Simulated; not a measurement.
**AlPt: response to strain**

Aim: deform AlPt (xy engineering shear strain of -3 %) and compute stress, forces and field gradients with PAW.

Program: an electronic-structure code. Level of theory: DFT r²SCAN, scalar-relativistic. These are calculated values, not measurements.

### 1 Starting point

Symmetry: Pm-3m, No. 221, cubic system. Conventional cell: a = 3.092 Å, b = 3.092 Å, c = 3.092 Å, α = 90.00°, β = 90.00°, γ = 90.00°. Al (site symmetry m-3m) is surrounded by 8 Pt at 2.68 Å. Around Pt (site symmetry m-3m) lie 8 Al at 2.68 Å.

Coordinates:

```
CELL_PARAMETERS angstrom
3.09155 0.00000 0.00000
0.00000 3.09155 0.00000
0.00000 0.00000 3.09155
ATOMIC_POSITIONS crystal
Al 0.00000 0.00000 0.00000
Pt 0.50000 0.50000 0.50000
```

Atoms are numbered in the order of the input: Al1, Pt2.

### 2 The deformed structure

Space group Pm-3m before, Cmmm after.

### 3 PAW on the default files

File input.yaml:

```yaml
crystal:
  lattice:
    - [3.091546, -0.04637319, 0.0]
    - [-0.04637319, 3.091546, 0.0]
    - [0.0, 0.0, 3.091546]
  atoms:
    - { symbol: Al, position: [0.0, 0.0, 0.0] }
    - { symbol: Pt, position: [0.5, 0.5, 0.5] }
kpoints:
  mp_grid: { grid: [11, 11, 11] }
scf:
  occupations: { method: fermi_dirac, width: 0.03 }
hamiltonian:
  xc: r2scan
  pseudopotentials: { kind: paw }
output:
  forces: true
  stress: true
  eigenvalues: true
  efg: { contact_densities: true }
```

The program printed (excerpt; [...] marks lines left out):

```text
Pt: output.efg is read without spin–orbit coupling, which moves field gradients at and beside such atoms by some per cent and up to a factor of two; PAW files take it under magnetization.noncollinear and magnetization.spin_orbit
[...]
Pseudopotentials: kind: paw
Pseudopotential: Al, paw, valence charge 3, recommended cutoff 500 eV (meta_gga)
Pseudopotential: Pt, paw, valence charge 18, recommended cutoff 500 eV (meta_gga)
Functional definition: r2SCAN
[...]
Crystal: 2 atoms, lattice volume = 29.541 Å³
Basis set: ecut = 500 eV, 741 PW (Γ), exchange–correlation on 96×96×96 points (64 copies of the dense FFT grid, shifted against one another)
Bands: 15, of which v1, the nominal top of the filled ones, is band 11 counted from 1 (10 counted from 0)
Symmetry: 8 space group operations
Space group: Cmmm (ITA 65), of the structure as read, at distance tolerance 3.1e-5 Å
k-points: 216 of 1331
[...]
SCF iter   1: F=—  HF=-13079.149458 eV  |F-HF|=—  |Δ(HF+E_count)|=         —  Δρ=1.34e-2  dr2=7.93e-2  dr2_τ=2.15e-2  ethr=1.77e-3  ⟨swp⟩=5.9  Hψ=16545  notcnv=0
[...]
SCF iter   6: F=-13079.149425 eV  HF=-13079.149425 eV  |F-HF|=2.16e-10  |Δ(HF+E_count)|=   1.71e-8  Δρ=3.19e-6  dr2=2.07e-9  dr2_τ=1.79e-10  ethr=4.76e-10  ⟨swp⟩=6.0  Hψ=14511  notcnv=0
[...]
SCF converged after 6 iterations
Free energy (F): -13079.149425 eV
[...]
E sigma→0 (E₀):  -13079.148366 eV
Entropy (-TS):   -0.002118 eV (-1.059 meV/atom)
Fermi energy:    16.846742 eV
[...]
--- Forces (eV/Å), atoms counted from 1 ---
  atom   1  Al    -0.00000000     0.00000000     0.00000000
  atom   2  Pt     0.00000000     0.00000000     0.00000000
[...]
--- Stress (GPa, compression-positive) ---
       -4.524479       2.379167       0.000000
        2.379167      -4.524479       0.000000
        0.000000       0.000000      -4.615317
  P = ⅓ Tr σ = -4.5548 GPa (-45.548 kbar)
--- Band table (eV; the first three rows and the last of 216) ---
  k-point 0: bands = ["-84.1743", "-37.8011", "-37.7911", "-37.7779", "4.6805", "10.9466", "10.9546", "13.9667", "14.0302", "14.1068", "20.9178", "20.9835", "21.0685", "26.2294", "26.2318"]
[...]
```

Run time: 13 s. Hardware: 1 thread, shared host.

This run gives: pressure -4.55 GPa; no gap.

### 4 Stress and forces compared

Stress (GPa, compression positive):

```csv
method,xx,yy,zz,yz,xz,xy
PAW,-4.52,-4.52,-4.62,0.00,0.00,2.38
```

| method | pressure (GPa) | SCF cycles | time |
| --- | --- | --- | --- |
| PAW | -4.55 | 6 | 13 s |

### 5 What came out

| quantity | value |
| --- | --- |
| pressure | PAW -4.55 GPa |
| largest shear or deviatoric stress (PAW) | 2.38 GPa |

The largest part of the stress beyond the pressure is 2.38 GPa in size, in the xy component; the atoms are carried along and not relaxed. No run of the undeformed cell stands beside it, so the pressure and stress hold what the given cell had before the change. Spin-orbit coupling is left out, though the cell holds Pt.
